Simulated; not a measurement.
# TiSi (010): surface energy and levels, part 2 of 3

Aim: for TiSi, cut the (010) surface, relax it and get its surface energy and levels.

DFT PBE, scalar-relativistic, plane waves, PAW. The steps go on from the part before.

**5. The slab as cut, atoms at the bulk's places**

A dipole layer in the vacuum cancels the field that periodic copies would set up if the slab's two faces differ.

The input, input.yaml:

```yaml
crystal:
  lattice:
    - [3.6296694843, 0.0, 0.0]
    - [0.0, 4.2237166431, 0.0]
    - [0.0, 0.0, 26.4415724981]
  atoms:
    - { symbol: Si, position: [0.0, 0.5507500903, 0.2836442848] }
    - { symbol: Si, position: [0.5, 0.0507500518, 0.28364425] }
    - { symbol: Ti, position: [0.0, 0.0507493157, 0.3557625709] }
    - { symbol: Ti, position: [0.5, 0.55075146, 0.3557625709] }
    - { symbol: Si, position: [0.0, 0.5507500903, 0.4278808569] }
    - { symbol: Si, position: [0.5, 0.0507500518, 0.4278808917] }
    - { symbol: Ti, position: [0.5, 0.5507495132, 0.5] }
    - { symbol: Ti, position: [0.0, 0.0507494269, 0.5] }
    - { symbol: Si, position: [0.0, 0.5507500903, 0.5721191431] }
    - { symbol: Si, position: [0.5, 0.0507500518, 0.5721191083] }
    - { symbol: Ti, position: [0.0, 0.0507493157, 0.6442374291] }
    - { symbol: Ti, position: [0.5, 0.55075146, 0.6442374291] }
    - { symbol: Si, position: [0.0, 0.5507500903, 0.7163557152] }
    - { symbol: Si, position: [0.5, 0.0507500518, 0.71635575] }
basis:
  ecutwfc: 420
kpoints:
  mp_grid: { grid: [10, 8, 1] }
hamiltonian:
  xc: pbe
scf:
  occupations: { method: gaussian, width: 0.1 }
output:
  forces: true
  stress: true
  eigenvalues: true
  write_density: true
  write_potential: true
  elf: true
  volumetric_format: npy
efield:
  axis: 3
  dipole_correction: true
  ramp_width: 0.04
```

Started as:

```
$ dft run input.yaml --threads 1 --pin off --max-ram 2560MiB --backend cpu --events-out ev --progress --plain --runs-dir out
```

The program printed:

```text
Warning: the atoms were moved onto the symmetric positions of the space group found under crystal.symmetry.tolerance 1.0e-5 (fractional; no operation is sought that the atoms, as they stand in a round, miss by more than twice it, and no atom is moved by as much as it), and the run uses the moved positions. Before a round's move an operation carried an atom to 1.17e-5 Å from where it should land, the largest such distance. Atom 3 (counting from 0) moved farthest, by 5.85e-6 Å; the longest move in fractions of the cell, of whichever atom, is 0.13 of the tolerance, in 1 round. To run the atoms as typed, lower crystal.symmetry.tolerance until the operations that they miss are no longer found, or set crystal.symmetry.detect: false (a key that needs symmetry detection or time reversal refuses this as the deck is read). The positions used, in the order of the run's atom list: position: [0.0, 0.5507500757071428, 0.2836442674]; position: [0.5, 0.05075007570714286, 0.2836442674]; position: [0.0, 0.05075007570714283, 0.3557625709]; position: [0.5, 0.5507500757071428, 0.3557625709]; position: [0.0, 0.5507500757071428, 0.4278808743]; position: [0.5, 0.05075007570714286, 0.4278808743]; position: [0.5, 0.5507500757071428, 0.5]; position: [0.0, 0.05075007570714286, 0.5]; position: [0.0, 0.5507500757071428, 0.5721191257]; position: [0.5, 0.05075007570714286, 0.5721191257]; position: [0.0, 0.05075007570714283, 0.6442374291]; position: [0.5, 0.5507500757071428, 0.6442374291]; position: [0.0, 0.5507500757071428, 0.7163557326]; position: [0.5, 0.05075007570714286, 0.7163557326];
Warning: RAYON_NUM_THREADS=1 ignored (pool sized by the plan → 1); use --threads N
Engine: dft, x86_64-unknown-linux-gnu
Pseudopotentials: kind: paw
Pseudopotential: Si, paw, valence charge 4, recommended cutoff 420 eV (normal), Si.paw
Pseudopotential: Ti, paw, valence charge 12, recommended cutoff 420 eV (normal), Ti.paw
Functional definition: PBE
  parameter kappa = 0.804
  parameter beta = 0.06672455060314922
  exchange = pbe_x(kappa = kappa, mu = beta*pi^2/3)
  correlation = pbe_c(beta = beta)
Crystal: 14 atoms, lattice volume = 405.368 Å³
Basis set: ecut = 420 eV, 7859 PW (Γ), exchange–correlation on 50×60×360 points (8 copies of the dense FFT grid, shifted against one another)
Bands: 66, of which v1, the nominal top of the filled ones, is band 52 counted from 1 (51 counted from 0)
Symmetry: 8 space group operations
k-points: 30 of 80
Non-local potential: Si, projectors of the file, l = 0: 2, l = 1: 2, l = 2: 2
Non-local potential: Ti, projectors of the file, l = 0: 3, l = 1: 2, l = 2: 3, l = 3: 1
PAW form: soft (Blöchl's): semilocal exchange-correlation on the pseudo side does not see the compensation charge
PAW one-centre angular grid: Si, 110 points (default); XC on 64 Gauss nodes
PAW one-centre angular grid: Ti, 590 points (default); XC on 64 Gauss nodes
Initial density: superposition of atomic densities (neutral atoms: chi_scale 0, normalization atom), corrected by the library's trained network
Initial wavefunctions: pseudopotential atomic-orbital guess
Functional: x = pbe(κ = 0.804, μ = 0.2195149727645171), c = pbe(β = 0.06672455060314922)
SCF iter   1: F=—  HF=-20087.474698 eV  |F-HF|=—  |Δ(HF+E_count)|=         —  Δρ=5.97e-3  dr2=1.44e0  ethr=1.77e-3  p=0.000 e·Å  D=1.55e-13 V/Å  ΔV_dip=-0.00 eV  dr2_dipole=1.34e-6  V_vac-E_F(+/−)=5.37/5.37 eV  ⟨swp⟩=7.8  Hψ=9586  notcnv=0
efield: sawtooth ramp at fractional position 0.9800 (placed from the atoms, in the widest stretch of the axis that holds none; the zero of the levels goes with the place), width 0.0400; the density the first Hamiltonian is built on has a dipole p = 0.000 e·Å; the dipole correction subtracts the counter field D = 1.55e-13 V/Å, which shifts the + side's vacuum level by -0.00 eV against the − side's; the planar-averaged density in the ramp window peaks in size at 1.5e-5 e/Å³
preconditioner: auto → LDOS  [metal: Δε(μ)=0.010 eV  Ē_g=5.145 eV  σ=0.100 eV  W_gap=0.06  n_scr=66 (ndim 8)  ℏωp=13.8 eV  f_vac=0.423  D(μ)=12.99/eV (n_scr^D=108)  β→1.0]
SCF iter   2: F=—  HF=-20087.436088 eV  |F-HF|=—  |Δ(HF+E_count)|=   3.86e-2  Δρ=1.55e-3  dr2=1.22e-2  ethr=1.39e-3  p=-0.000 e·Å  D=-3.70e-6 V/Å  ΔV_dip=0.00 eV  dr2_dipole=2.49e-6  V_vac-E_F(+/−)=5.30/5.30 eV  ⟨swp⟩=1.2  Hψ=2296  notcnv=0  defer=9
SCF iter   3: F=—  HF=-20087.436042 eV  |F-HF|=—  |Δ(HF+E_count)|=   4.62e-5  Δρ=5.96e-4  dr2=3.66e-3  ethr=1.17e-5  p=-0.000 e·Å  D=-2.31e-6 V/Å  ΔV_dip=0.00 eV  dr2_dipole=6.93e-8  V_vac-E_F(+/−)=5.27/5.27 eV  ⟨swp⟩=3.1  Hψ=3809  notcnv=0  defer=35
SCF iter   4: F=—  HF=-20087.435760 eV  |F-HF|=—  |Δ(HF+E_count)|=   2.82e-4  Δρ=1.35e-4  dr2=2.07e-4  ethr=3.52e-6  p=-0.000 e·Å  D=-6.45e-7 V/Å  ΔV_dip=0.00 eV  dr2_dipole=1.69e-8  V_vac-E_F(+/−)=5.26/5.26 eV  ⟨swp⟩=2.8  Hψ=3370  notcnv=0  defer=35
SCF iter   5: F=—  HF=-20087.435742 eV  |F-HF|=—  |Δ(HF+E_count)|=   1.80e-5  Δρ=5.09e-5  dr2=1.31e-5  ethr=1.99e-7  p=-0.000 e·Å  D=-9.14e-7 V/Å  ΔV_dip=0.00 eV  dr2_dipole=3.44e-10  V_vac-E_F(+/−)=5.25/5.25 eV  ⟨swp⟩=2.8  Hψ=3508  notcnv=0  defer=35
SCF iter   6: F=—  HF=-20087.435788 eV  |F-HF|=—  |Δ(HF+E_count)|=   4.64e-5  Δρ=1.89e-5  dr2=3.83e-6  ethr=1.26e-8  p=-0.000 e·Å  D=-2.73e-7 V/Å  ΔV_dip=0.00 eV  dr2_dipole=2.07e-10  V_vac-E_F(+/−)=5.25/5.25 eV  ⟨swp⟩=2.6  Hψ=3492  notcnv=0  defer=32
SCF iter   7: F=—  HF=-20087.435788 eV  |F-HF|=—  |Δ(HF+E_count)|=   6.80e-8  Δρ=7.47e-6  dr2=8.00e-7  ethr=3.69e-9  p=-0.000 e·Å  D=-4.53e-8 V/Å  ΔV_dip=0.00 eV  dr2_dipole=3.07e-12  V_vac-E_F(+/−)=5.25/5.25 eV  ⟨swp⟩=2.0  Hψ=2495  notcnv=0  defer=31
SCF iter   8: F=—  HF=-20087.435788 eV  |F-HF|=—  |Δ(HF+E_count)|=   7.11e-8  Δρ=1.98e-6  dr2=1.50e-7  ethr=7.69e-10  p=0.000 e·Å  D=2.67e-8 V/Å  ΔV_dip=-0.00 eV  dr2_dipole=3.22e-13  V_vac-E_F(+/−)=5.25/5.25 eV  ⟨swp⟩=2.1  Hψ=2482  notcnv=0  defer=31
SCF iter   9: F=-20087.435788 eV  HF=-20087.435788 eV  |F-HF|=1.09e-10  |Δ(HF+E_count)|=   7.84e-9  Δρ=4.56e-7  dr2=1.12e-9  ethr=9.62e-11  p=0.000 e·Å  D=1.25e-8 V/Å  ΔV_dip=-0.00 eV  dr2_dipole=1.19e-12  V_vac-E_F(+/−)=5.25/5.25 eV  ⟨swp⟩=20.6  Hψ=16759  notcnv=0
SCF 1 converged in 9 iterations: F = -20087.435788 eV  dr2 = 1.12e-9
WARN: The output density's exchange-correlation potential varies sharply where the density is thin. Do not read a vacuum level from v_tot or v_xc, or from such a field of the output density. On a cell that repeats whose density bears no net charge and no dipole along the vacuum's axis use v_es (v_loc + v_h of the components); under efield.dipole_correction with no amplitude use v_es + v_field, which holds any external_charges[].barrier, or the levels of the report's work_function block, which leave it out; under a non-zero efield.amplitude the vacuum is tilted and has no level; on a cell that repeats and bears such a dipole with no correction it is tilted too, and efield.dipole_correction with no amplitude gives each side of its ramp a level where efield: is served; in a cell that repeats whose density bears a net charge (total_charge, or a fill off its count) it is curved and has none; of a slab under crystal.periodic whose density bears no net charge use v_es, which has a level on each side, short of where the two are joined; of another it falls or rises all the way out and has none; of a slab beside external_charges read slab_vacuum_level instead, which it has where they leave it neutral. The grid or the basis barely resolves most such structure, and the values can differ between equally converged runs; as a rule a tighter scf.convergence.dr2_threshold does not remove it. Where the density itself ripples (under the LDA too) a higher basis.ecutwfc lessens it. The files hold the spikes' plane waves up to the density's cutoff. Files: v_tot_of_output_density and the like, and their columns of v_z.tsv (output.write_potential); v_xc_of_output_density and the like, and their columns of v_comp_z.tsv (output.write_potential_components). Measured: with its Gaussian average of σ = 0.25 Å subtracted twice, the exchange-correlation potential is over 0.1 eV at 2 of the grid points where the equally averaged density (valence and model cores) is under 1e-3 e/Å³, and 0.142 eV at the most among them, at an averaged density of 9.5e-9 e/Å³. See output.write_potential in the manual, Limitations
SCF converged after 9 iterations
Free energy (F): -20087.435788 eV
Harris-Foulkes:  -20087.435788 eV  (|F-HF|=1.09e-10)
Internal energy: -20087.373539 eV  (E = F + TS)
E sigma→0 (E₀):  -20087.404663 eV
Entropy (-TS):   -0.062249 eV (-4.446 meV/atom)
Fermi energy:    3.926306 eV
Dipole field:    D = -0.000001 V/Å  (p = -0.000002 e·Å, saw-weighted, corrected)
Work function:   Φ+ = 5.2489 eV   Φ− = 5.2488 eV
Levels:          The Fermi level and band energies are counted from a zero that moves with the ramp; work functions are not
--- Per-component energies (eV) ---
  E_band       = -1669.874214
  E_kinetic    = 1969.773123
  E_local      = -86845.916212  (includes V_loc(G=0)·N_el)
  E_nonlocal   = 254.086731
  E_hartree    = 42557.399590
  E_xc         = -1033.200708
  E_vxc        = -1114.990146  (∫ρ·V_xc dr)
  E_paw        = -10388.207889  (= ΣΔE_a)
  E_vpaw       = -1047.629999  (= ΣTr[D̂ρ^β])
  E_aug_tail   = 0.000890  (compensation charges beyond the density's cutoff)
  E_efield     = 0.000000  (sawtooth field / dipole correction)
  E_vefield    = 0.000000  (∫n·V_field dr)
  E_ewald      = 33398.690938
  E_smearing   = -0.062249  (= −TS)
  E_closure    = 0.000000  (closes the sum)
  Σ components = -20087.435788   (vs F -20087.435788, Δ=0.00e0)
--- Forces (eV/Å), atoms counted from 1 ---
  atom   1  Si    -0.00000000    -0.00000000    -0.38318746
  atom   2  Si     0.00000000    -0.00000000    -0.38318746
  atom   3  Ti     0.00000000     0.00000000     0.45982065
  atom   4  Ti     0.00000000     0.00000000     0.45982065
  atom   5  Si    -0.00000000    -0.00000000    -0.08388489
  atom   6  Si    -0.00000000    -0.00000000    -0.08388489
  atom   7  Ti     0.00000000     0.00000000     0.00000030
  atom   8  Ti     0.00000000     0.00000000     0.00000030
  atom   9  Si     0.00000000     0.00000000     0.08388456
  atom  10  Si     0.00000000     0.00000000     0.08388456
  atom  11  Ti    -0.00000000     0.00000000    -0.45982013
  atom  12  Ti     0.00000000     0.00000000    -0.45982013
  atom  13  Si    -0.00000000     0.00000000     0.38318736
  atom  14  Si    -0.00000000     0.00000000     0.38318736
  max |Σ_I F_I| component: 7.86e-7 eV/Å
--- Stress (GPa, compression-positive) ---
       -0.035614       0.000000       0.000000
        0.000000      -4.218763       0.000000
        0.000000       0.000000       0.946170
  P = ⅓ Tr σ = -1.1027 GPa (-11.027 kbar)
--- Band table (eV; the first three rows and the last of 30) ---
  k-point 0: bands = ["-52.7570", "-52.6917", "-52.6917", "-52.6201", "-52.5552", "-52.5552", "-29.2184", "-29.1937", "-29.1546", "-29.1546", "-29.1394", "-29.1278", "-29.1245", "-29.0584", "-29.0584", "-29.0489", "-28.9858", "-28.9845", "-28.7577", "-28.6777", "-28.6777", "-28.6570", "-28.5953", "-28.5953", "-7.6133", "-7.0709", "-6.1620", "-6.0133", "-1.9553", "-1.6636", "-1.1156", "-0.7395", "-0.6632", "-0.3788", "-0.2764", "0.6908", "0.7504", "0.7656", "0.8711", "1.1373", "1.3585", "2.1439", "2.3479", "2.3820", "2.8517", "2.9084", "2.9375", "3.0133", "3.0792", "3.0797", "3.0825", "3.7061", "3.8209", "4.3115", "4.7242", "4.7571", "4.8275", "5.0038", "5.1031", "5.3206", "5.4642", "5.7350", "5.7668", "5.9943", "6.2014", "6.4264"]
  k-point 1: bands = ["-52.7518", "-52.6865", "-52.6865", "-52.6253", "-52.5604", "-52.5604", "-29.1988", "-29.1881", "-29.1350", "-29.1350", "-29.1253", "-29.1223", "-29.1191", "-29.0543", "-29.0443", "-29.0443", "-28.9911", "-28.9897", "-28.7727", "-28.6926", "-28.6926", "-28.6802", "-28.6184", "-28.6184", "-7.4831", "-6.9497", "-6.0436", "-5.9042", "-2.2935", "-1.9525", "-1.8188", "-1.0838", "-1.0805", "-0.5404", "0.1398", "0.6061", "0.7902", "0.8076", "0.8652", "1.4529", "2.1402", "2.3498", "2.4699", "2.8340", "2.9200", "3.0135", "3.0941", "3.1143", "3.1831", "3.3276", "3.4183", "3.7814", "3.8471", "4.3564", "4.4897", "4.4977", "4.8045", "4.8653", "4.9179", "5.3407", "5.5687", "5.7289", "5.8560", "6.0506", "6.2543", "6.3321"]
  k-point 2: bands = ["-52.7370", "-52.6718", "-52.6718", "-52.6402", "-52.5752", "-52.5752", "-29.1721", "-29.1420", "-29.1067", "-29.1038", "-29.0849", "-29.0786", "-29.0784", "-29.0695", "-29.0062", "-29.0048", "-29.0040", "-29.0040", "-28.8150", "-28.7454", "-28.7348", "-28.7348", "-28.6833", "-28.6833", "-7.0975", "-6.5911", "-5.6912", "-5.5764", "-3.4392", "-3.1388", "-2.2097", "-2.1882", "-1.4265", "-0.1922", "0.3878", "0.8898", "1.0665", "1.1336", "1.1605", "1.7308", "2.3759", "2.7256", "2.9712", "3.0834", "3.2020", "3.2228", "3.2762", "3.4680", "3.6560", "3.6567", "3.9264", "3.9361", "4.1441", "4.2842", "4.3740", "4.4595", "4.4979", "4.8267", "4.9375", "5.0084", "5.5546", "5.6921", "5.7023", "5.7602", "6.0047", "6.0326"]
  k-point 29: bands = ["-52.6858", "-52.6858", "-52.6207", "-52.6207", "-52.6207", "-52.6207", "-29.2682", "-29.2682", "-29.1947", "-29.1947", "-29.1946", "-29.1946", "-29.1137", "-29.1137", "-29.0498", "-29.0498", "-29.0480", "-29.0480", "-28.6677", "-28.6677", "-28.5976", "-28.5976", "-28.5976", "-28.5976", "-3.9270", "-3.9270", "-3.7852", "-3.7852", "-2.8367", "-2.8367", "-2.8353", "-2.8353", "-2.1811", "-2.1811", "-1.5745", "-1.5745", "-0.5223", "-0.5223", "-0.3409", "-0.3409", "1.1265", "1.1265", "1.2522", "1.2522", "2.5933", "2.5933", "3.0466", "3.0466", "3.1264", "3.1264", "3.3505", "3.3505", "3.3512", "3.3512", "5.5732", "5.5732", "5.6501", "5.6501", "5.7497", "5.7497", "5.8009", "5.8009", "5.8893", "5.8893", "6.0974", "6.0974"]
```

Run time: 95 s. Hardware: 1 thread of Intel Xeon Platinum 8259CL at 2.50GHz (Skylake/Cascade Lake), shared host; peak memory 0.9 GiB.

Read from this run: work function 5.25 eV.

Plane-averaged electrostatic potential energy of an electron across the slab, counted from the Fermi level:

(z (Å), V (eV)): (1.76, 5.25), (2.35, 5.25), (2.64, 5.25), (3.23, 5.25), (3.53, 5.25), (4.11, 5.24), (4.70, 5.22), (4.99, 5.19), (5.58, 4.93), (5.88, 4.55), (6.46, 1.88), (7.05, -8.15), (7.34, -12.98), (7.93, -9.30), (8.23, -4.28), (8.81, -7.07), (9.11, -10.77), (9.70, -10.99), (10.28, -3.80), (10.58, -4.37), (11.16, -13.53), (11.46, -13.58), (12.05, -4.46), (12.63, -7.39), (12.93, -10.99), (13.51, -10.99), (13.81, -7.39), (14.40, -4.46), (14.98, -13.58), (15.28, -13.53), (15.86, -4.37), (16.16, -3.80), (16.75, -10.99), (17.33, -10.77), (17.63, -7.07), (18.22, -4.28), (18.51, -9.30), (19.10, -12.98), (19.39, -8.15), (19.98, 1.88), (20.57, 4.55), (20.86, 4.93), (21.45, 5.19), (21.74, 5.22), (22.33, 5.24), (22.92, 5.25), (23.21, 5.25), (23.80, 5.25), (24.09, 5.25), (24.68, 5.25)

Density in a lattice plane of the grid's cell (edges 3.63 and 26.44 Å, at 0.051 of the third edge), which holds Si and Ti.

Ten even steps from '0' (0.00 e/Å³) to '9' (10.08 e/Å³):
```
000000
000000
000000
000000
000000
000000
920002
000000
000000
930003
000000
000000
920002
000000
000000
000000
000000
000000
000000
000000
```
Columns run along the first of these edges and rows up along the second, over one cell in 6 and 20 even steps from the bottom left corner. Atoms in the plane (fractional): Si at (0.50, 0.28), Ti at (0.00, 0.36), Si at (0.50, 0.43), Ti at (0.00, 0.50), Si at (0.50, 0.57), Ti at (0.00, 0.64), Si at (0.50, 0.72).

ELF in the same plane.

Ten even steps from ' ' (0.00) to '@' (0.92):
```
            
            
            
    ::==::  
  ==@@@@@@==
..++**--**++
..++..==..++
..--%%##%%--
..==##**##==
  **..--..**
..==##**##==
..--%%##%%--
..++..==..++
..++**--**++
  ==@@@@@@==
    ::==::  
            
            
            
            
```
Columns run along the first of these edges and rows up along the second, over one cell in 6 and 20 even steps from the bottom left corner. Atoms in the plane (fractional): Si at (0.50, 0.28), Ti at (0.00, 0.36), Si at (0.50, 0.43), Ti at (0.00, 0.50), Si at (0.50, 0.57), Ti at (0.00, 0.64), Si at (0.50, 0.72).

Both are smooth fields of the valence electrons: close to the nuclei they are not physical.

The highest ELF values outside the cores: 0.93 beside Si, off the lines to its neighbours, 1.1 Å from Si.

**6. Changed: spin_polarized true**

Changes to input.yaml since step 5:

```diff
@@ -30,8 +30,4 @@
   forces: true
+  eigenvalues: true
   stress: true
-  eigenvalues: true
-  write_density: true
-  write_potential: true
-  elf: true
-  volumetric_format: npy
 efield:
@@ -40 +36,3 @@
   ramp_width: 0.04
+magnetization:
+  spin_polarized: true
```

Started as:

```
$ dft run input.yaml --threads 1 --pin off --max-ram 2560MiB --backend cpu --events-out ev --progress --plain --runs-dir out
```

The program printed, cut to the lines that bear on the results:

```text
Warning: the atoms were moved onto the symmetric positions of the space group found under crystal.symmetry.tolerance 1.0e-5 (fractional; no operation is sought that the atoms, as they stand in a round, miss by more than twice it, and no atom is moved by as much as it), and the run uses [...]
Warning: RAYON_NUM_THREADS=1 ignored (pool sized by the plan → 1); use --threads N
band count auto-derived: 72 (N_el = 104.0; filled up to band 52; 66 by the electrons, moments and atoms)
[...]
[... 2 set-up lines as earlier in the session ...]
[...]
  atom   2  Si    -0.00000000     0.00000000    -0.38317412
  atom   3  Ti     0.00000000    -0.00000000     0.45982181
  atom   4  Ti     0.00000000    -0.00000000     0.45982181
  atom   5  Si     0.00000000    -0.00000000    -0.08392381
  atom   6  Si     0.00000000    -0.00000000    -0.08392381
  atom   7  Ti    -0.00000000     0.00000000    -0.00000011
  atom   8  Ti     0.00000000     0.00000000    -0.00000011
[...]
--- Stress (GPa, compression-positive) ---
       -0.035629       0.000000       0.000000
        0.000000      -4.218741       0.000000
        0.000000       0.000000       0.946122
  P = ⅓ Tr σ = -1.1027 GPa (-11.027 kbar)
--- Band table (eV; the first three rows and the last of 60) ---
[...]
```

Wall time 2.7 min (1 thread of Intel Xeon Platinum 8259CL at 2.50GHz (Skylake/Cascade Lake), shared host); peak memory 1.5 GiB.

| run | ending | energy change | gap (eV) | force (eV/Å) | cycles | time |
| --- | --- | --- | --- | --- | --- | --- |
| step 5 | converged | 0 | 0.00 | 0.46 | 9 | 95 s |
| variant | converged | 0.0 meV/atom | 0.00 | 0.46 | 15 | 2.7 min |

With the changed spin polarisation the energy stays within 0.5 meV/atom: no moment was seeded, so none could form, and both runs end non-magnetic.

(Continued in part 3 of 3.)
